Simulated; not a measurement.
# MnPt3: convergence and cost, part 2 of 4

This session on MnPt3 sets out to sweep the length of the Broyden history.

DFT r2SCAN, scalar-relativistic, plane waves, PAW. Earlier steps stand in the parts before.

### 4 Length of the Broyden history: 3

File input.yaml:

```yaml
crystal:
  lattice:
    - [3.897, 0.0, 0.0]
    - [0.0, 3.897, 0.0]
    - [0.0, 0.0, 3.897]
  atoms:
    - { symbol: Mn, position: [0.0, 0.0, 0.0], spin: 4.44 }
    - { symbol: Pt, position: [0.0, 0.5, 0.5], spin: 0.21 }
    - { symbol: Pt, position: [0.5, 0.0, 0.5], spin: 0.21 }
    - { symbol: Pt, position: [0.5, 0.5, 0.0], spin: 0.21 }
basis:
  ecutwfc: 500
kpoints:
  mp_grid: { grid: [12, 12, 12] }
hamiltonian:
  xc: r2scan
scf:
  occupations: { method: gaussian, width: 0.1 }
  mixing: { ndim: 3, algorithm: broyden }
  max_iter: 120
  lower_state_search: "off"
  initial_density: { chi_scale: 0, normalization: atom }
output:
  forces: true
  stress: true
  eigenvalues: true
  populations: true
magnetization:
  spin_polarized: true
```

Run with:

```
$ dft run input.yaml --threads 1 --pin off --max-ram 2560MiB --backend cpu --events-out ev --progress --plain --runs-dir out
```

Standard output:

```text
Warning: RAYON_NUM_THREADS=1 ignored (pool sized by the plan → 1); use --threads N
Engine: dft, x86_64-unknown-linux-gnu
Pseudopotentials: kind: paw
Pseudopotential: Mn, paw, valence charge 15, recommended cutoff 500 eV (meta_gga), Mn.paw
Pseudopotential: Pt, paw, valence charge 18, recommended cutoff 500 eV (meta_gga), Pt.paw
Functional definition: r2SCAN
  parameter k0 = 0.174
  parameter k1 = 0.065
  parameter a1 = 4.9479
  exchange = r2scan_x(k0 = k0, k1 = k1, a1 = a1)
  correlation = r2scan_c
Crystal: 4 atoms, lattice volume = 59.182 Å³
Basis set: ecut = 500 eV, 1503 PW (Γ), exchange–correlation on 120×120×120 points (64 copies of the dense FFT grid, shifted against one another)
Bands: 45, of which v1, the nominal top of the filled ones, is band 35 counted from 1 (34 counted from 0)
Symmetry: 48 space group operations
Space group: Pm-3m (ITA 221), of the structure as read, at distance tolerance 3.9e-5 Å
Magnetic group: BNS 221.92 (UNI 1594), of the structure as read, at distance tolerance 3.9e-5 Å
k-points: 84 of 1728
Non-local potential: Mn, projectors of the file, l = 0: 3, l = 1: 2, l = 2: 3, l = 3: 1
Non-local potential: Pt, projectors of the file, l = 0: 3, l = 1: 2, l = 2: 2, l = 3: 1
PAW form: soft (Blöchl's): semilocal exchange-correlation on the pseudo side does not see the compensation charge
PAW frozen core: Mn, regenerated for the run's functional (the file was generated under x = pbe(κ = 0.804, μ = 0.2195149727645171), c = pbe(β = 0.06672455060314922))
PAW frozen core: Pt, regenerated for the run's functional (the file was generated under x = pbe(κ = 0.804, μ = 0.2195149727645171), c = pbe(β = 0.06672455060314922))
PAW one-centre angular grid: Mn, 590 points (default); XC on 160 Gauss nodes
PAW one-centre angular grid: Pt, 590 points (default); XC on 160 Gauss nodes
Initial density: superposition of atomic densities (neutral atoms: chi_scale 0, normalization atom)
Starting moments: Σ|m| = 5.07 μB on 4 of 4 sites
Initial wavefunctions: pseudopotential atomic-orbital guess
Functional: x = r2scan, c = r2scan; τ floored in thin density (d = 2e-4 eV/Å³)
SCF iter   1: F=-41507.432866 eV  HF=-41517.192342 eV  |F-HF|=9.76e0  |Δ(HF+E_count)|=         —  Δρ=7.63e-2 (↑5.12e-2 ↓7.63e-2)  dr2=1.22e1  dr2_τ=1.33e-1  dr2_m=1.97e-1  M=4.468 μB ∫|m|=4.523 μB  β_m=0.30  ethr=3.10e-3  ⟨swp⟩=5.8  Hψ=25967  notcnv=0  defer=32
preconditioner: auto → Kerker (q_TF=auto, 2.799 Å⁻¹)  [metal: Δε(μ)=0.009 eV  Ē_g=9.619 eV  σ=0.100 eV  W_gap=0.05  n_scr=26 (ndim 3)  ℏωp=29.4 eV  f_vac=0.000  D(μ)=2.15/eV (n_scr^D=18)]
spin=Collinear: Kerker preconditioning applied to the charge; magnetization (m = ρ↑ − ρ↓) channel mixes plain (no charge-response kernel on spin).
SCF iter   2: F=-41515.793608 eV  HF=-41516.135868 eV  |F-HF|=3.42e-1  |Δ(HF+E_count)|=    1.06e0  Δρ=2.68e-2 (↑2.68e-2 ↓2.60e-2)  dr2=1.28e0  dr2_τ=4.58e-2  dr2_m=6.35e-2  M=4.412 μB ∫|m|=4.572 μB  β_m=0.30  ethr=3.10e-3  ⟨swp⟩=2.7  Hψ=13440  notcnv=0  defer=590  κ⁻¹=1.0e0(r=1)
SCF iter   3: F=-41516.222779 eV  HF=-41516.202687 eV  |F-HF|=2.01e-2  |Δ(HF+E_count)|=   6.68e-2  Δρ=1.70e-2 (↑1.58e-2 ↓1.70e-2)  dr2=4.20e-1  dr2_τ=9.92e-3  dr2_m=3.02e-2  M=4.410 μB ∫|m|=4.620 μB  β_m=0.30  ethr=1.86e-3  ⟨swp⟩=2.0  Hψ=9413  notcnv=0  defer=586  κ⁻¹=1.8e-2(r=2)
SCF iter   4: F=-41516.396499 eV  HF=-41516.296957 eV  |F-HF|=9.95e-2  |Δ(HF+E_count)|=   9.43e-2  Δρ=9.28e-3 (↑5.16e-3 ↓9.28e-3)  dr2=3.00e-2  dr2_τ=6.40e-3  dr2_m=1.85e-2  M=4.456 μB ∫|m|=4.692 μB  β_m=0.30  ethr=6.09e-4  ⟨swp⟩=2.0  Hψ=12083  notcnv=0  defer=586  κ⁻¹=8.4e-5(r=3)
SCF iter   5: F=-41516.395776 eV  HF=-41516.369539 eV  |F-HF|=2.62e-2  |Δ(HF+E_count)|=   7.26e-2  Δρ=5.42e-3 (↑5.25e-3 ↓5.42e-3)  dr2=2.91e-2  dr2_τ=1.23e-3  dr2_m=9.99e-3  M=4.445 μB ∫|m|=4.721 μB  β_m=0.30  ethr=4.35e-5  ⟨swp⟩=2.0  Hψ=14518  notcnv=0  defer=594  κ⁻¹=1.2e-4(r=3)
SCF iter   6: F=-41516.416338 eV  HF=-41516.390749 eV  |F-HF|=2.56e-2  |Δ(HF+E_count)|=   2.12e-2  Δρ=4.06e-3 (↑3.34e-3 ↓4.06e-3)  dr2=2.47e-3  dr2_τ=6.14e-4  dr2_m=6.77e-3  M=4.463 μB ∫|m|=4.757 μB  β_m=0.30  ethr=4.22e-5  ⟨swp⟩=2.2  Hψ=13233  notcnv=0  defer=587  κ⁻¹=1.8e-3(r=3)
SCF iter   7: F=-41516.420017 eV  HF=-41516.404721 eV  |F-HF|=1.53e-2  |Δ(HF+E_count)|=   1.40e-2  Δρ=2.75e-3 (↑2.72e-3 ↓2.75e-3)  dr2=2.55e-4  dr2_τ=1.96e-4  dr2_m=3.91e-3  M=4.466 μB ∫|m|=4.781 μB  β_m=0.30  ethr=3.58e-6  ⟨swp⟩=2.0  Hψ=12893  notcnv=0  defer=587  κ⁻¹=8.5e-4(r=3)
SCF iter   8: F=-41516.421533 eV  HF=-41516.412943 eV  |F-HF|=8.59e-3  |Δ(HF+E_count)|=   8.22e-3  Δρ=2.14e-3 (↑2.14e-3 ↓2.12e-3)  dr2=1.03e-4  dr2_τ=9.24e-5  dr2_m=2.41e-3  M=4.472 μB ∫|m|=4.803 μB  β_m=1.20  ethr=3.70e-7  ⟨swp⟩=2.0  Hψ=13309  notcnv=0  defer=587
Mixer restart at iter 8: flushing history
spin-set hold released at iteration 8 (site moments contracting): the magnetisation degrees of freedom join the quasi-Newton model from the next iteration; the mixer history was flushed
SCF iter   9: F=-41516.423737 eV  HF=-41516.420270 eV  |F-HF|=3.47e-3  |Δ(HF+E_count)|=   7.33e-3  Δρ=9.05e-4 (↑9.05e-4 ↓7.94e-4)  dr2=2.52e-4  dr2_τ=4.20e-5  dr2_m=3.47e-4  M=4.496 μB ∫|m|=4.875 μB  β_m=1.20  ethr=1.50e-7  ⟨swp⟩=3.0  Hψ=17614  notcnv=0  defer=587  κ⁻¹=1.0e0(r=1)
SCF iter  10: F=-41516.424211 eV  HF=-41516.422128 eV  |F-HF|=2.08e-3  |Δ(HF+E_count)|=   1.86e-3  Δρ=5.43e-4 (↑5.43e-4 ↓4.96e-4)  dr2=7.07e-5  dr2_τ=2.27e-5  dr2_m=1.19e-4  M=4.517 μB ∫|m|=4.902 μB  β_m=1.20  ethr=1.50e-7  ⟨swp⟩=2.0  Hψ=13469  notcnv=0  defer=587  κ⁻¹=6.4e-2(r=2)
SCF iter  11: F=-41516.424412 eV  HF=-41516.423520 eV  |F-HF|=8.92e-4  |Δ(HF+E_count)|=   1.39e-3  Δρ=2.72e-4 (↑2.20e-4 ↓2.72e-4)  dr2=4.03e-5  dr2_τ=3.62e-6  dr2_m=9.96e-6  M=4.540 μB ∫|m|=4.931 μB  β_m=1.20  ethr=1.02e-7  ⟨swp⟩=2.0  Hψ=12778  notcnv=0  defer=587  κ⁻¹=7.9e-3(r=3)
SCF iter  12: F=-41516.424446 eV  HF=-41516.424176 eV  |F-HF|=2.70e-4  |Δ(HF+E_count)|=   6.56e-4  Δρ=1.32e-4 (↑1.32e-4 ↓1.19e-4)  dr2=1.44e-5  dr2_τ=4.56e-7  dr2_m=9.84e-7  M=4.547 μB ∫|m|=4.939 μB  β_m=1.20  ethr=5.84e-8  ⟨swp⟩=2.0  Hψ=12180  notcnv=0  defer=587  κ⁻¹=4.0e-2(r=3)
SCF iter  13: F=-41516.424455 eV  HF=-41516.424406 eV  |F-HF|=4.87e-5  |Δ(HF+E_count)|=   2.30e-4  Δρ=6.89e-5 (↑6.51e-5 ↓6.89e-5)  dr2=5.35e-6  dr2_τ=1.23e-7  dr2_m=2.20e-7  M=4.552 μB ∫|m|=4.945 μB  β_m=1.20  ethr=2.09e-8  ⟨swp⟩=2.0  Hψ=12222  notcnv=0  defer=587  κ⁻¹=9.9e-3(r=3)
SCF iter  14: F=-41516.424458 eV  HF=-41516.424454 eV  |F-HF|=3.25e-6  |Δ(HF+E_count)|=   4.79e-5  Δρ=3.27e-5 (↑3.27e-5 ↓2.70e-5)  dr2=1.27e-6  dr2_τ=2.68e-8  dr2_m=9.13e-8  M=4.552 μB ∫|m|=4.946 μB  β_m=1.20  ethr=7.75e-9  ⟨swp⟩=2.0  Hψ=12761  notcnv=0  defer=587  κ⁻¹=3.8e-2(r=3)
SCF iter  15: F=-41516.424458 eV  HF=-41516.424442 eV  |F-HF|=1.53e-5  |Δ(HF+E_count)|=   1.20e-5  Δρ=1.69e-5 (↑1.69e-5 ↓1.65e-5)  dr2=3.22e-7  dr2_τ=7.41e-9  dr2_m=1.79e-8  M=4.552 μB ∫|m|=4.946 μB  β_m=1.20  ethr=1.85e-9  ⟨swp⟩=2.0  Hψ=12763  notcnv=0  defer=587  κ⁻¹=2.0e-2(r=3)
SCF iter  16: F=-41516.424458 eV  HF=-41516.424452 eV  |F-HF|=6.25e-6  |Δ(HF+E_count)|=   9.33e-6  Δρ=1.34e-5 (↑1.18e-5 ↓1.34e-5)  dr2=2.31e-7  dr2_τ=3.25e-9  dr2_m=5.44e-9  M=4.552 μB ∫|m|=4.946 μB  β_m=1.20  ethr=1.45e-10  ⟨swp⟩=9.9  Hψ=33741  notcnv=0  κ⁻¹=1.6e-2(r=3)
SCF iter  17: F=-41516.424458 eV  HF=-41516.424457 eV  |F-HF|=1.16e-6  |Δ(HF+E_count)|=   5.26e-6  Δρ=8.46e-6 (↑7.64e-6 ↓8.46e-6)  dr2=1.05e-7  dr2_τ=1.43e-9  dr2_m=3.91e-9  M=4.552 μB ∫|m|=4.945 μB  β_m=1.20  ethr=3.34e-10  ⟨swp⟩=2.0  Hψ=12756  notcnv=0  κ⁻¹=1.8e-2(r=3)
SCF iter  18: F=-41516.424458 eV  HF=-41516.424458 eV  |F-HF|=3.83e-7  |Δ(HF+E_count)|=   8.31e-7  Δρ=3.34e-6 (↑2.52e-6 ↓3.34e-6)  dr2=1.66e-8  dr2_τ=2.42e-10  dr2_m=5.94e-10  M=4.552 μB ∫|m|=4.945 μB  β_m=1.20  ethr=1.45e-10  ⟨swp⟩=5.0  Hψ=30036  notcnv=0  κ⁻¹=9.2e-3(r=3)
SCF iter  19: F=-41516.424458 eV  HF=-41516.424458 eV  |F-HF|=1.68e-7  |Δ(HF+E_count)|=   2.26e-7  Δρ=2.30e-6 (↑1.90e-6 ↓2.30e-6)  dr2=9.71e-9  dr2_τ=1.10e-10  dr2_m=1.50e-10  M=4.552 μB ∫|m|=4.945 μB  β_m=1.20  ethr=2.41e-11  ⟨swp⟩=3.1  Hψ=19992  notcnv=0  κ⁻¹=1.0e-2(r=3)
SCF iter  20: F=-41516.424458 eV  HF=-41516.424458 eV  |F-HF|=3.73e-8  |Δ(HF+E_count)|=   1.39e-7  Δρ=1.46e-6 (↑1.46e-6 ↓1.00e-6)  dr2=1.90e-9  dr2_τ=3.58e-11  dr2_m=1.87e-10  M=4.552 μB ∫|m|=4.945 μB  ethr=1.41e-11  ⟨swp⟩=3.9  Hψ=22454  notcnv=0
SCF 1 converged in 20 iterations: F = -41516.424458 eV  dr2 = 1.90e-9
this state was not tested for a lower state beside it, because the mixer in use, unlike msr1, does not test its closes by its own steps (another_mixer; see scf.mixing.algorithm and scf.lower_state_search)
SCF converged after 20 iterations
Magnetization: 4.5518 μB (36.7759 up, 32.2241 down)
Absolute magnetization: 4.9489 μB (∫|ρ↑−ρ↓|, with the PAW one-centre terms)
Spin contamination: 0.2745 ħ² per cell (⟨S²⟩ above its minimum at these occupations)
Per-site moments (μB) at R_I (Å): [(4.0389056915469626, 1.1366829895921402), (0.1940279715143872, 1.1366829895921402), (0.1940279715143874, 1.1366829895921402), (0.19402797151438644, 1.1366829895921402)]
Free energy (F): -41516.424458 eV
Harris-Foulkes:  -41516.424458 eV  (|F-HF|=3.73e-8)
Internal energy: -41516.409282 eV  (E = F + TS)
E sigma→0 (E₀):  -41516.416870 eV
Entropy (-TS):   -0.015176 eV (-3.794 meV/atom)
Fermi energy:    21.323181 eV
--- Per-component energies (eV) ---
  E_band       = -699.722339
  E_kinetic    = 2216.666977
  E_local      = -6265.679719  (includes V_loc(G=0)·N_el)
  E_nonlocal   = 854.932406
  E_hartree    = 2404.710278
  E_xc         = -860.868326
  E_vxc        = -1175.749103  (∫ρ·V_xc dr)
  E_paw        = -29754.862039  (= ΣΔE_a)
  E_vpaw       = -1215.521710  (= ΣTr[D̂ρ^β])
  E_aug_tail   = 0.000481  (compensation charges beyond the density's cutoff)
  E_vtau       = 76.208982  (kinetic-family band-sum trace: ∫τ·v_τ [+ j·A + Jᵃ·Aᵃ] dr)
  E_ewald      = -10110.331814
  E_core_change = -0.977526  (= ΣΔE_core)
  E_smearing   = -0.015176  (= −TS)
  E_closure    = 0.000000  (closes the sum)
  Σ components = -41516.424458   (vs F -41516.424458, Δ=0.00e0)
--- Forces (eV/Å), atoms counted from 1 ---
  atom   1  Mn    -0.00000000     0.00000000     0.00000000
  atom   2  Pt     0.00000000    -0.00000000    -0.00000000
  atom   3  Pt     0.00000000    -0.00000000     0.00000000
  atom   4  Pt     0.00000000    -0.00000000     0.00000000
  max |Σ_I F_I| component: 1.06e-28 eV/Å
--- Stress (GPa, compression-positive) ---
        2.125342       0.000000       0.000000
       -0.000000       2.125342       0.000000
        0.000000       0.000000       2.125342
  P = ⅓ Tr σ = 2.1253 GPa (21.253 kbar)
--- Band table (eV; the first three rows and the last of 168) ---
  k-point 0 ↑: bands = ["-79.2541", "-79.2126", "-79.2126", "-63.4375", "-33.0830", "-33.0830", "-33.0830", "-32.8196", "-32.8196", "-32.8196", "-32.7147", "-32.7147", "-32.7147", "-30.9072", "-30.9072", "-30.9072", "11.2838", "14.1037", "14.6260", "14.6260", "14.8437", "14.8437", "14.8437", "17.6479", "17.6479", "17.6479", "19.3004", "19.3004", "20.6680", "20.6680", "20.7377", "20.7377", "20.7377", "21.3417", "21.8639", "21.8639", "21.8639", "23.2582", "23.2582", "23.2582", "30.1139", "30.1139", "31.9357", "32.9426", "32.9426"]
  k-point 1 ↑: bands = ["-79.2534", "-79.2132", "-79.2126", "-63.4375", "-33.0794", "-33.0794", "-33.0769", "-32.8206", "-32.8206", "-32.8198", "-32.7211", "-32.7172", "-32.7172", "-30.9079", "-30.9075", "-30.9075", "11.3784", "14.1648", "14.6573", "14.6990", "14.8788", "14.8995", "14.8995", "17.5950", "17.6879", "17.6879", "19.2513", "19.3167", "20.5040", "20.5040", "20.5748", "20.6399", "20.7351", "21.2591", "21.4847", "21.4847", "21.8642", "22.7910", "23.8242", "23.8242", "30.0637", "30.3130", "32.0664", "32.9965", "32.9965"]
  k-point 2 ↑: bands = ["-79.2516", "-79.2150", "-79.2126", "-63.4375", "-33.0692", "-33.0692", "-33.0592", "-32.8238", "-32.8238", "-32.8205", "-32.7395", "-32.7239", "-32.7239", "-30.9098", "-30.9083", "-30.9083", "11.6572", "14.3390", "14.7433", "14.9112", "14.9819", "15.0658", "15.0658", "17.4433", "17.8072", "17.8072", "19.1102", "19.3632", "19.8641", "19.8641", "20.3080", "20.5446", "20.7285", "20.9789", "20.9789", "21.0334", "21.7133", "21.8648", "24.8504", "24.8504", "29.9241", "30.2358", "32.8862", "32.8862", "33.0841"]
  k-point 83 ↓: bands = ["-79.0551", "-79.0551", "-79.0551", "-57.7553", "-33.0110", "-32.7986", "-32.7986", "-32.7986", "-32.5385", "-32.5385", "-32.4750", "-32.4750", "-32.4750", "-25.2594", "-25.2594", "-25.2594", "14.4348", "14.4348", "14.4348", "14.5228", "17.4591", "17.4591", "17.4591", "18.4330", "18.4330", "18.4330", "19.2718", "19.2718", "20.9738", "20.9738", "20.9738", "21.0437", "21.7114", "21.7114", "21.7114", "23.9366", "23.9366", "23.9366", "24.5451", "24.5451", "27.8633", "27.8633", "27.8633", "30.5748", "36.8757"]
--- Löwdin populations: 4 sites ---
  site symbol       q [e]    m [muB]
     0     Mn     14.3470     4.1214
     1     Pt     18.0031     0.1813
     2     Pt     18.0031     0.1813
     3     Pt     18.0031     0.1813
  spilling = 0.009332 (of n_electrons = 69.000000)
```

Run time: 40 s. Hardware: 1 thread of AMD EPYC 9R45 (Zen 5), shared host; peak memory 0.8 GiB.

Read-out: -10379.1042 eV/atom at zero smearing, pressure 2.13 GPa and no gap on the mesh. Site moments in spheres: Mn +4.04, Pt +0.19 (×3) μB; cell moment 4.55 μB. The log warns that the state wasn't tested for a lower one.

[end of part 2 of 4]
